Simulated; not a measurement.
**CeHfO4: one candidate of a structure search**

The task: take a trial cell of CeHfO4 to zero force and stress.

Computed with an electronic-structure code (DFT PBE, scalar-relativistic, plane waves, PAW, unless a step's input says otherwise).

**1. The starting structure**

It takes space group P-4m2 (No. 115, tetragonal). The conventional cell has a = 3.905 Å, b = 3.905 Å, c = 5.676 Å, α = 90.00°, β = 90.00°, γ = 90.00°. Around Ce (site symmetry -4m2) lie 4 O at 2.25 Å. Hf (site symmetry -4m2) is surrounded by 4 O at 2.25 Å. O (site symmetry 2mm) has 2 Hf at 2.25 Å as nearest neighbours. Around O (site symmetry 2mm) lie 2 Ce at 2.25 Å.

Structure file:

```xyz
6
Lattice="3.9046 0.0000 0.0000 0.0000 3.9046 0.0000 0.0000 0.0000 5.6756" Properties=species:S:1:pos:R:3 pbc="T T T"
Ce    0.0000    0.0000    0.0000
Hf    1.9523    1.9523    2.8378
O     0.0000    1.9523    3.9571
O     1.9523    0.0000    4.5563
O     1.9523    0.0000    1.7185
O     0.0000    1.9523    1.1193
```

The start is an ordering of an alloy on its end members' structure types: elements ordered on the sites of the HfO2 type, Hf/Ce on Hf (P-4m2, No. 115).

**2. Probe: one point on a coarse mesh**

File input.yaml:

```yaml
crystal:
  lattice:
    - [3.90456788, 0.0, 0.0]
    - [0.0, 3.90456788, 0.0]
    - [0.0, 0.0, 5.67559665]
  atoms:
    - { symbol: Ce, position: [0.0, 0.0, 0.0] }
    - { symbol: Hf, position: [0.5, 0.5, 0.5] }
    - { symbol: O, position: [0.0, 0.5, 0.69720787] }
    - { symbol: O, position: [0.5, 0.0, 0.80279213] }
    - { symbol: O, position: [0.5, 0.0, 0.30279213] }
    - { symbol: O, position: [0.0, 0.5, 0.19720787] }
basis:
  ecutwfc: 420
kpoints:
  mp_grid: { grid: [4, 4, 4] }
hamiltonian:
  xc: pbe
scf:
  occupations: { method: gaussian, width: 0.1 }
  lower_state_search: "off"
output:
  forces: true
  stress: true
  eigenvalues: true
```

Started as:

```bash
$ dft run input.yaml --threads 1 --pin off --max-ram 2560MiB --backend cpu --events-out ev --progress --plain --runs-dir out
```

Output (excerpt; [...] marks lines left out):

```text
[...]
SCF converged after 11 iterations
Free energy (F): -24575.939892 eV
[...]
E sigma→0 (E₀):  -24575.939892 eV
Fermi energy:    11.078830 eV
[...]
--- Forces (eV/Å), atoms counted from 1 ---
  atom   1  Ce     0.00000000     0.00000000     0.00000000
  atom   2  Hf     0.00000000     0.00000000     0.00000000
  atom   3  O      0.00000000     0.00000000    -1.60416014
  atom   4  O     -0.00000000     0.00000000    -0.90449190
  atom   5  O      0.00000000     0.00000000     1.60416014
  atom   6  O     -0.00000000     0.00000000     0.90449190
[...]
--- Stress (GPa, compression-positive) ---
      -19.365719       0.000000      -0.000000
        0.000000     -19.365719       0.000000
       -0.000000       0.000000     -18.498336
  P = ⅓ Tr σ = -19.0766 GPa (-190.766 kbar)
--- Band table (eV; the first three rows and the last of 18) ---
[...]
```

Run time: 3.2 s. Hardware: 1 thread of Intel Xeon 6975P-C (Granite Rapids), shared host; peak memory 0.38 GiB.

Read-out: pressure -19.1 GPa, largest force 1.60 eV/Å, gap on this mesh 1.92 eV. A cheap, loose relaxation comes first.

**3. A loose first relaxation**

Changes to input.yaml since step 2:

```diff
@@ -25 +25,6 @@
   eigenvalues: true
+relax:
+  adjacent_minimum: "off"
+  f_tol: 0.04
+  max_steps: 70
+  cell: { stress_tol: 0.4 }
```

Started as:

```bash
$ dft run input.yaml --threads 1 --pin off --max-ram 2560MiB --backend cpu --events-out ev --progress --plain --runs-dir out
```

Output:

```text
Warning: RAYON_NUM_THREADS=1 ignored (pool sized by the plan → 1); use --threads N
band count auto-derived: 41 (N_el = 62.0; filled up to band 31; 38 by the electrons, moments and atoms)
Engine: dft, x86_64-unknown-linux-gnu
Pseudopotentials: kind: paw
Pseudopotential: Ce, paw, valence charge 12, recommended cutoff 420 eV (normal), Ce.paw
Pseudopotential: Hf, paw, valence charge 26, recommended cutoff 420 eV (normal), Hf.paw
Pseudopotential: O, paw, valence charge 6, recommended cutoff 420 eV (normal), O.paw
Functional definition: PBE
  parameter kappa = 0.804
  parameter beta = 0.06672455060314922
  exchange = pbe_x(kappa = kappa, mu = beta*pi^2/3)
  correlation = pbe_c(beta = beta)
Crystal: 6 atoms, lattice volume = 86.528 Å³
Basis set: ecut = 420 eV, 1707 PW (Γ), exchange–correlation on 54×54×80 points (8 copies of the dense FFT grid, shifted against one another)
Bands: 41, of which v1, the nominal top of the filled ones, is band 31 counted from 1 (30 counted from 0)
Symmetry: 8 space group operations
Space group: P-4m2 (ITA 115), of the structure as read, at distance tolerance 4.4e-5 Å
k-points: 18 of 64 (time reversal used)
Non-local potential: Ce, projectors of the file, l = 0: 3, l = 1: 2, l = 2: 2, l = 3: 3
Non-local potential: Hf, projectors of the file, l = 0: 3, l = 1: 2, l = 2: 2, l = 3: 3
Non-local potential: O, projectors of the file, l = 0: 2, l = 1: 2, l = 2: 1
PAW form: soft (Blöchl's): semilocal exchange-correlation on the pseudo side does not see the compensation charge
PAW one-centre angular grid: Ce, 590 points (default); XC on 64 Gauss nodes
PAW one-centre angular grid: Hf, 590 points (default); XC on 64 Gauss nodes
PAW one-centre angular grid: O, 110 points (default); XC on 64 Gauss nodes
Initial density: superposition of atomic densities (neutral atoms: chi_scale 0, normalization atom), corrected by the library's trained network
Initial wavefunctions: pseudopotential atomic-orbital guess
Functional: x = pbe(κ = 0.804, μ = 0.2195149727645171), c = pbe(β = 0.06672455060314922)
SCF iter   1: F=—  HF=-24575.944804 eV  |F-HF|=—  |Δ(HF+E_count)|=         —  Δρ=8.25e-3  dr2=6.61e-2  ethr=1.77e-3  ⟨swp⟩=5.1  Hψ=2616  notcnv=0
preconditioner: auto → Resta (q_TF=auto, 2.581 Å⁻¹)  ε∞=6.1  [insulator: Δε(μ)=2.089 eV  Ē_g=13.482 eV  σ=0.100 eV  W_gap=1.00  n_scr=28 (ndim 8)  ℏωp=30.4 eV  f_vac=0.066  D(μ)=0.00/eV (n_scr^D=0)  ε∞_Penn≈6.1]
SCF iter   2: F=—  HF=-24575.950387 eV  |F-HF|=—  |Δ(HF+E_count)|=   5.58e-3  Δρ=1.11e-2  dr2=1.21e-1  ethr=1.07e-4  ⟨swp⟩=2.9  Hψ=1626  notcnv=0  defer=32
SCF iter   3: F=—  HF=-24575.939349 eV  |F-HF|=—  |Δ(HF+E_count)|=   1.10e-2  Δρ=2.30e-3  dr2=3.30e-3  ethr=1.07e-4  ⟨swp⟩=2.1  Hψ=992  notcnv=0  defer=32
SCF iter   4: F=—  HF=-24575.940006 eV  |F-HF|=—  |Δ(HF+E_count)|=   6.57e-4  Δρ=1.04e-3  dr2=9.44e-4  ethr=5.33e-6  ⟨swp⟩=2.0  Hψ=998  notcnv=0  defer=32
SCF iter   5: F=—  HF=-24575.939975 eV  |F-HF|=—  |Δ(HF+E_count)|=   3.03e-5  Δρ=4.08e-4  dr2=1.54e-4  ethr=1.52e-6  ⟨swp⟩=2.0  Hψ=978  notcnv=0  defer=32
SCF iter   6: F=—  HF=-24575.939974 eV  |F-HF|=—  |Δ(HF+E_count)|=   1.81e-6  Δρ=1.03e-4  dr2=1.10e-5  ethr=2.48e-7  ⟨swp⟩=2.1  Hψ=990  notcnv=0  defer=32
SCF iter   7: F=—  HF=-24575.939893 eV  |F-HF|=—  |Δ(HF+E_count)|=   8.01e-5  Δρ=7.41e-5  dr2=5.97e-6  ethr=1.77e-8  ⟨swp⟩=2.0  Hψ=1180  notcnv=0  defer=32
SCF iter   8: F=—  HF=-24575.939892 eV  |F-HF|=—  |Δ(HF+E_count)|=   1.34e-6  Δρ=3.19e-5  dr2=1.02e-6  ethr=9.64e-9  ⟨swp⟩=2.1  Hψ=912  notcnv=0  defer=32
SCF iter   9: F=—  HF=-24575.939892 eV  |F-HF|=—  |Δ(HF+E_count)|=   2.82e-7  Δρ=2.03e-5  dr2=4.91e-7  ethr=1.65e-9  ⟨swp⟩=2.1  Hψ=1109  notcnv=0  defer=32
SCF iter  10: F=—  HF=-24575.939892 eV  |F-HF|=—  |Δ(HF+E_count)|=   3.79e-9  Δρ=1.17e-5  dr2=1.57e-7  ethr=7.92e-10  ⟨swp⟩=1.6  Hψ=698  notcnv=0  defer=32
SCF iter  11: F=-24575.939892 eV  HF=-24575.939892 eV  |F-HF|=3.71e-10  |Δ(HF+E_count)|=   7.92e-9  Δρ=9.05e-7  dr2=7.60e-10  ethr=1.61e-10  ⟨swp⟩=8.9  Hψ=3196  notcnv=0
SCF 1 converged in 11 iterations: F = -24575.939892 eV  dr2 = 7.60e-10
relax step   1: F+E_penalty+E_count = -24575.93989240 eV  Δ(F+E_penalty+E_count) = +0.000e0 eV  max|allowed force component| = 1.604e0 eV/Å  Δτ_max = 0.0000 Å  P = -19.077 GPa  Ω = 86.528 Å³  (11 SCF iters, dr2 threshold 1.00e-7 eV, accepted)
Crystal: 6 atoms, lattice volume = 75.260 Å³
Basis set: ecut = 420 eV, 1475 PW (Γ), exchange–correlation on 54×54×80 points (8 copies of the dense FFT grid, shifted against one another)
Initial density: handed on by an earlier stage of this run
Initial wavefunctions: those handed on with the density
iter 1 solved again at ethr=5.50e-4 eV; its pass at ethr=3.10e-3 eV (dr2=3.41e-1 eV) is discarded
SCF iter   1: F=—  HF=-24576.968771 eV  |F-HF|=—  |Δ(HF+E_count)|=         —  Δρ=2.30e-2  dr2=3.45e-1  ethr=5.50e-4  ⟨swp⟩=1.0  Hψ=3917  notcnv=0
preconditioner: auto → Resta (q_TF=auto, 2.642 Å⁻¹)  ε∞=6.2  [insulator: Δε(μ)=2.327 eV  Ē_g=14.529 eV  σ=0.100 eV  W_gap=1.00  n_scr=20 (ndim 8)  ℏωp=33.2 eV  f_vac=0.033  D(μ)=0.00/eV (n_scr^D=0)  ε∞_Penn≈6.2]
SCF iter   2: F=—  HF=-24576.949256 eV  |F-HF|=—  |Δ(HF+E_count)|=   1.95e-2  Δρ=2.04e-2  dr2=4.18e-1  ethr=5.50e-4  ⟨swp⟩=3.0  Hψ=1414  notcnv=0
SCF iter   3: F=—  HF=-24576.912177 eV  |F-HF|=—  |Δ(HF+E_count)|=   3.71e-2  Δρ=8.38e-3  dr2=5.12e-2  ethr=5.50e-4  ⟨swp⟩=2.9  Hψ=1026  notcnv=0
SCF iter   4: F=—  HF=-24576.902983 eV  |F-HF|=—  |Δ(HF+E_count)|=   9.19e-3  Δρ=2.38e-3  dr2=6.87e-3  ethr=8.25e-5  ⟨swp⟩=2.3  Hψ=1132  notcnv=0
SCF iter   5: F=—  HF=-24576.902720 eV  |F-HF|=—  |Δ(HF+E_count)|=   2.63e-4  Δρ=1.27e-3  dr2=1.63e-3  ethr=1.11e-5  ⟨swp⟩=2.2  Hψ=1333  notcnv=0
SCF iter   6: F=—  HF=-24576.903519 eV  |F-HF|=—  |Δ(HF+E_count)|=   8.00e-4  Δρ=7.36e-4  dr2=3.96e-4  ethr=2.62e-6  ⟨swp⟩=2.0  Hψ=1294  notcnv=0
SCF iter   7: F=—  HF=-24576.903522 eV  |F-HF|=—  |Δ(HF+E_count)|=   3.10e-6  Δρ=5.11e-4  dr2=2.23e-4  ethr=6.39e-7  ⟨swp⟩=2.0  Hψ=1085  notcnv=0
SCF iter   8: F=—  HF=-24576.903539 eV  |F-HF|=—  |Δ(HF+E_count)|=   1.67e-5  Δρ=1.62e-4  dr2=1.65e-5  ethr=3.59e-7  ⟨swp⟩=2.8  Hψ=1290  notcnv=0
SCF iter   9: F=—  HF=-24576.903543 eV  |F-HF|=—  |Δ(HF+E_count)|=   3.85e-6  Δρ=7.52e-5  dr2=3.84e-6  ethr=2.65e-8  ⟨swp⟩=2.0  Hψ=1150  notcnv=0
SCF iter  10: F=-24576.903544 eV  HF=-24576.903545 eV  |F-HF|=2.94e-7  |Δ(HF+E_count)|=   1.71e-6  Δρ=2.56e-5  dr2=4.82e-7  ethr=9.68e-10  ⟨swp⟩=4.1  Hψ=3406  notcnv=0
SCF 2 converged in 10 iterations: F = -24576.903544 eV  dr2 = 4.82e-7
relax step   2: F+E_penalty+E_count = -24576.90354425 eV  Δ(F+E_penalty+E_count) = -9.637e-1 eV  max|allowed force component| = 7.472e-1 eV/Å  Δτ_max = 0.1277 Å  P = +1.568 GPa  Ω = 75.260 Å³  energy of the carried Pulay correction = +4.374e-2 eV  (10 SCF iters, dr2 threshold 6.00e-7 eV, accepted)
Crystal: 6 atoms, lattice volume = 75.102 Å³
Basis set: ecut = 420 eV, 1459 PW (Γ), exchange–correlation on 54×54×80 points (8 copies of the dense FFT grid, shifted against one another)
iter 1 solved again at ethr=8.60e-6 eV; its pass at ethr=3.10e-3 eV (dr2=5.33e-3 eV) is discarded
SCF iter   1: F=—  HF=-24576.930908 eV  |F-HF|=—  |Δ(HF+E_count)|=         —  Δρ=3.74e-3  dr2=5.52e-3  ethr=8.60e-6  ⟨swp⟩=2.0  Hψ=3566  notcnv=0
preconditioner: auto → Resta (q_TF=auto, 2.642 Å⁻¹)  ε∞=6.3  [insulator: Δε(μ)=2.225 eV  Ē_g=14.366 eV  σ=0.100 eV  W_gap=1.00  n_scr=20 (ndim 8)  ℏωp=33.2 eV  f_vac=0.054  D(μ)=0.00/eV (n_scr^D=0)  ε∞_Penn≈6.3]
SCF iter   2: F=—  HF=-24576.930994 eV  |F-HF|=—  |Δ(HF+E_count)|=   8.63e-5  Δρ=2.21e-3  dr2=3.10e-3  ethr=8.60e-6  ⟨swp⟩=2.1  Hψ=1160  notcnv=0
SCF iter   3: F=—  HF=-24576.931111 eV  |F-HF|=—  |Δ(HF+E_count)|=   1.16e-4  Δρ=1.77e-3  dr2=1.96e-3  ethr=5.00e-6  ⟨swp⟩=2.0  Hψ=1140  notcnv=0
SCF iter   4: F=—  HF=-24576.930979 eV  |F-HF|=—  |Δ(HF+E_count)|=   1.31e-4  Δρ=3.20e-4  dr2=6.55e-5  ethr=3.16e-6  ⟨swp⟩=2.1  Hψ=1130  notcnv=0
SCF iter   5: F=—  HF=-24576.930965 eV  |F-HF|=—  |Δ(HF+E_count)|=   1.40e-5  Δρ=1.59e-4  dr2=1.20e-5  ethr=1.06e-7  ⟨swp⟩=2.1  Hψ=1229  notcnv=0
SCF iter   6: F=-24576.930973 eV  HF=-24576.930973 eV  |F-HF|=2.00e-7  |Δ(HF+E_count)|=   7.92e-6  Δρ=3.07e-5  dr2=5.94e-7  ethr=9.68e-10  ⟨swp⟩=5.1  Hψ=3634  notcnv=0
SCF 3 converged in 6 iterations: F = -24576.930973 eV  dr2 = 5.94e-7
relax step   3: F+E_penalty+E_count = -24576.93097342 eV  Δ(F+E_penalty+E_count) = -2.743e-2 eV  max|allowed force component| = 4.354e-1 eV/Å  Δτ_max = 0.0644 Å  P = +1.290 GPa  Ω = 75.102 Å³  energy of the carried Pulay correction = +4.440e-2 eV  (6 SCF iters, dr2 threshold 6.00e-7 eV, accepted)
[... 12 lines left out ...]
relax step   4: F+E_penalty+E_count = -24576.94419946 eV  Δ(F+E_penalty+E_count) = -1.323e-2 eV  max|allowed force component| = 1.525e-1 eV/Å  Δτ_max = 0.0968 Å  P = -0.345 GPa  Ω = 74.867 Å³  energy of the carried Pulay correction = +4.538e-2 eV  (8 SCF iters, dr2 threshold 6.00e-7 eV, accepted)
[... 11 lines left out ...]
relax step   5: F+E_penalty+E_count = -24576.96099775 eV  Δ(F+E_penalty+E_count) = -1.680e-2 eV  max|allowed force component| = 6.938e-2 eV/Å  Δτ_max = 0.0088 Å  P = -0.117 GPa  Ω = 74.758 Å³  energy of the carried Pulay correction = +4.583e-2 eV  (6 SCF iters, dr2 threshold 6.00e-7 eV, accepted)
[... 10 lines left out ...]
relax step   6: F+E_penalty+E_count = -24576.96223414 eV  Δ(F+E_penalty+E_count) = -1.236e-3 eV  max|allowed force component| = 2.443e-3 eV/Å  Δτ_max = 0.0061 Å  P = -0.049 GPa  Ω = 74.777 Å³  energy of the carried Pulay correction = +4.575e-2 eV  (5 SCF iters, dr2 threshold 6.00e-7 eV, accepted)
[... 12 lines left out ...]
relax step   7: F+E_penalty+E_count = -24576.94058815 eV  Δ(F+E_penalty+E_count) = +2.165e-2 eV  max|allowed force component| = 3.152e-3 eV/Å  Δτ_max = 0.0000 Å  P = -0.616 GPa  Ω = 74.777 Å³  stress off target by 6.45e-1 GPa  SCF on the basis re-selected at this cell (its energy is not comparable with the rows above)  (7 SCF iters)
[... 11 lines left out ...]
relax step   8: F+E_penalty+E_count = -24576.94258045 eV  Δ(F+E_penalty+E_count) = -1.992e-3 eV  max|allowed force component| = 3.810e-3 eV/Å  Δτ_max = 0.0109 Å  P = +0.022 GPa  Ω = 74.455 Å³  energy of the carried Pulay correction = +1.371e-3 eV  (6 SCF iters, dr2 threshold 6.00e-7 eV, accepted)
iter 1 solved again at ethr=6.15e-8 eV; its pass at ethr=3.10e-3 eV (dr2=3.81e-5 eV) is discarded
SCF iter   1: F=—  HF=-24576.941782 eV  |F-HF|=—  |Δ(HF+E_count)|=         —  Δρ=3.82e-5  dr2=6.11e-7  ethr=6.15e-8  ⟨swp⟩=3.7  Hψ=4811  notcnv=0
preconditioner: auto → Resta (q_TF=auto, 2.646 Å⁻¹)  ε∞=6.4  [insulator: Δε(μ)=2.042 eV  Ē_g=14.322 eV  σ=0.100 eV  W_gap=1.00  n_scr=20 (ndim 8)  ℏωp=33.3 eV  f_vac=0.056  D(μ)=0.00/eV (n_scr^D=0)  ε∞_Penn≈6.4]
SCF iter   2: F=—  HF=-24576.941814 eV  |F-HF|=—  |Δ(HF+E_count)|=   3.16e-5  Δρ=2.26e-5  dr2=3.94e-7  ethr=9.86e-10  ⟨swp⟩=2.0  Hψ=1258  notcnv=0
SCF iter   3: F=—  HF=-24576.941814 eV  |F-HF|=—  |Δ(HF+E_count)|=   2.20e-7  Δρ=1.98e-5  dr2=3.46e-7  ethr=6.36e-10  ⟨swp⟩=2.0  Hψ=907  notcnv=0
SCF iter   4: F=—  HF=-24576.941814 eV  |F-HF|=—  |Δ(HF+E_count)|=   1.19e-7  Δρ=7.79e-6  dr2=6.30e-8  ethr=5.58e-10  ⟨swp⟩=2.2  Hψ=908  notcnv=0
SCF iter   5: F=—  HF=-24576.941814 eV  |F-HF|=—  |Δ(HF+E_count)|=   5.84e-8  Δρ=3.81e-6  dr2=8.22e-9  ethr=1.02e-10  ⟨swp⟩=2.0  Hψ=993  notcnv=0
SCF iter   6: F=-24576.941814 eV  HF=-24576.941814 eV  |F-HF|=1.15e-9  |Δ(HF+E_count)|=   7.20e-9  Δρ=1.58e-6  dr2=1.15e-9  ethr=6.19e-12  ⟨swp⟩=4.7  Hψ=2541  notcnv=0
SCF 9 converged in 6 iterations: F = -24576.941814 eV  dr2 = 1.15e-9
relax step   9: F+E_penalty+E_count = -24576.94181404 eV  Δ(F+E_penalty+E_count) = +7.664e-4 eV  max|allowed force component| = 3.724e-3 eV/Å  Δτ_max = 0.0000 Å  P = -0.001 GPa  Ω = 74.455 Å³  stress off target by 1.03e-3 GPa  SCF on the basis re-selected at this cell (its energy is not comparable with the rows above)  (6 SCF iters)
basis re-selected at this cell: Δ(F+E_penalty+E_count) = +7.664e-4 eV, ΔP = -0.022 GPa vs the last step (what re-selecting the basis moved, of the pressure what is left beyond the Pulay correction that the steps carried, after the strain that the cell walked since its last selection, with what the two solves' SCF thresholds leave and, on support functions, any second-order correction that the steps lacked; it is no measure of the basis error at this ecutwfc). This SCF's stress stands 1.03e-3 GPa from its target on what of the cell is left free (relax.cell.stress_tol is 4.00e-1 GPa) and its largest allowed force component is 3.72e-3 eV/Å (relax.f_tol is 4.00e-2 eV/Å): within both
SCF converged after 6 iterations
Free energy (F): -24576.941814 eV
Harris-Foulkes:  -24576.941814 eV  (|F-HF|=1.15e-9)
Internal energy: -24576.941814 eV  (E = F + TS)
E sigma→0 (E₀):  -24576.941814 eV
Fermi energy:    13.721501 eV
--- Per-component energies (eV) ---
  E_band       = 3.908204
  E_kinetic    = 1508.435368
  E_local      = -7786.300362  (includes V_loc(G=0)·N_el)
  E_nonlocal   = -1116.478343
  E_hartree    = 3485.335348
  E_xc         = -826.896057
  E_vxc        = -901.434326  (∫ρ·V_xc dr)
  E_paw        = -13027.435077  (= ΣΔE_a)
  E_vpaw       = 1329.007448  (= ΣTr[D̂ρ^β])
  E_aug_tail   = 0.009859  (compensation charges beyond the density's cutoff)
  E_ewald      = -6813.612551
  E_smearing   = -0.000000  (= −TS)
  E_closure    = -0.000000  (closes the sum)
  Σ components = -24576.941814   (vs F -24576.941814, Δ=0.00e0)
--- Forces (eV/Å), atoms counted from 1 ---
  atom   1  Ce     0.00000000     0.00000000     0.00000000
  atom   2  Hf    -0.00000000     0.00000000    -0.00000000
  atom   3  O     -0.00000000     0.00000000    -0.00372429
  atom   4  O      0.00000000    -0.00000000    -0.00268763
  atom   5  O     -0.00000000     0.00000000     0.00372429
  atom   6  O      0.00000000    -0.00000000     0.00268763
  max |Σ_I F_I| component: 3.54e-17 eV/Å
--- Stress (GPa, compression-positive) ---
       -0.001034      -0.000000      -0.000000
       -0.000000      -0.001034      -0.000000
       -0.000000      -0.000000       0.000429
  P = ⅓ Tr σ = -0.0005 GPa (-0.005 kbar)
--- Band table (eV; the first three rows and the last of 18) ---
  k-point 0: bands = ["-48.1341", "-19.6971", "-16.8834", "-16.6870", "-16.6870", "-5.4140", "-4.5221", "-3.6393", "-2.7930", "-2.3455", "-2.3455", "0.1134", "1.9505", "1.9505", "1.9756", "1.9807", "1.9917", "1.9917", "2.0595", "8.0922", "8.4277", "8.4672", "8.4672", "10.5171", "10.5171", "11.7275", "11.7275", "12.1193", "12.2105", "12.2105", "12.2575", "14.8159", "15.0077", "15.0077", "15.2600", "15.2825", "15.2825", "15.4416", "17.0081", "17.3051", "18.3849"]
  k-point 1: bands = ["-48.1341", "-19.6994", "-16.8771", "-16.6869", "-16.6869", "-5.7613", "-4.0013", "-3.5539", "-2.9277", "-2.3473", "-2.3473", "-0.0977", "1.9503", "1.9503", "1.9655", "1.9807", "1.9910", "1.9910", "2.0527", "8.5484", "8.6586", "8.6586", "8.8629", "9.9824", "9.9824", "11.4625", "11.5829", "12.0715", "12.0715", "12.2729", "12.2729", "14.8029", "14.9775", "14.9775", "15.1136", "15.3133", "15.3133", "15.3656", "17.2633", "17.4099", "18.6282"]
  k-point 2: bands = ["-48.1341", "-19.7018", "-16.8708", "-16.6868", "-16.6868", "-5.9767", "-3.5624", "-3.3625", "-3.1936", "-2.3491", "-2.3491", "-0.3321", "1.9501", "1.9501", "1.9571", "1.9807", "1.9903", "1.9903", "2.0461", "9.1501", "9.1501", "9.2614", "9.2614", "9.3519", "9.6575", "10.4919", "10.5541", "12.2947", "12.2947", "12.3404", "12.3404", "14.7903", "14.9471", "14.9471", "15.0360", "15.2965", "15.3470", "15.3470", "17.5272", "17.5618", "18.7719"]
  k-point 17: bands = ["-48.1288", "-19.5087", "-16.8558", "-16.8558", "-16.8129", "-5.5617", "-5.5617", "-3.5277", "-3.5277", "-2.6444", "-0.1939", "-0.1939", "1.9396", "1.9560", "1.9594", "1.9594", "1.9676", "2.0030", "2.0030", "8.0401", "8.6740", "9.7998", "9.8038", "10.4209", "10.4209", "11.2026", "11.8818", "11.8818", "12.0013", "12.1197", "12.5237", "14.8369", "14.8375", "14.8375", "15.0624", "15.0725", "15.0725", "15.8224", "17.7656", "18.3834", "18.6777"]
--- Relaxed structure (7 steps of the walk, 7 accepted, 2 SCFs on fresh bases) ---
  F+E_penalty+E_count = -24576.94181404 eV   max|allowed force component| = 3.724e-3 eV/Å   (the final SCF, on the basis selected at the relaxed cell)
  cell:  # Å, volume = 74.4551 Å³
    - [3.7275930969288105, -1.9552043008087672e-33, -2.652542791246677e-33]
    - [-1.8701954181649075e-33, 3.7275930969288105, 0.0]
    - [-3.855679666140492e-33, 0.0, 5.358431569930683]
  atoms:
    - { symbol: Ce, position: [6.217011140136919e-35, 2.7637806577904443e-86, 5.09410018292029e-20] }
    - { symbol: Hf, position: [0.5, 0.5, 0.5] }
    - { symbol: O, position: [-4.434116209866248e-34, 0.5, 0.7022563397565761] }
    - { symbol: O, position: [0.5, 4.165554710775939e-67, 0.7677799232842416] }
    - { symbol: O, position: [0.5, 1.615394553722268e-67, 0.2977436602434238] }
    - { symbol: O, position: [1.2336399791296473e-33, 0.5, 0.2322200767157583] }
```

Run time: 29 s. Hardware: 1 thread of Intel Xeon 6975P-C (Granite Rapids), shared host; peak memory 0.41 GiB.

Step by step:

```
step  E - E(step 1) (eV/cell)  largest force component (eV/Å)  pressure (GPa)  volume (Å³)
   1                   0.0000                          1.6042          -19.08        86.53
   2                  -0.9637                          0.7472            1.57        75.26
   3                  -0.9911                          0.4354            1.29        75.10
   4                  -1.0043                          0.1525           -0.35        74.87
   5                  -1.0211                          0.0694           -0.12        74.76
   6                  -1.0223                          0.0024           -0.05        74.78
   7                  -1.0007                          0.0032           -0.62        74.78
   8                  -1.0027                          0.0038            0.02        74.46
   9                  -1.0019                          0.0037            0.00        74.46
```

Step 1 is the start. Steps 7, 9 each repeat the geometry before them on a plane-wave basis chosen anew, so the energy can jump there without any move.

|  | before | after | change |
| --- | --- | --- | --- |
| a (Å) | 3.905 | 3.728 | -4.5 % |
| b (Å) | 3.905 | 3.728 | -4.5 % |
| c (Å) | 5.676 | 5.358 | -5.6 % |
| volume (Å³/atom) | 14.42 | 12.41 | -14.0 % |
| shortest distance (Å) | 2.250 | 2.156 | -4.2 % |
| space group (0.01 Å) | P-4m2 | P-4m2 | same |

The run keeps the 8 symmetry operations of the start, so it could not have lowered the symmetry.

[end of part 1 of 2]
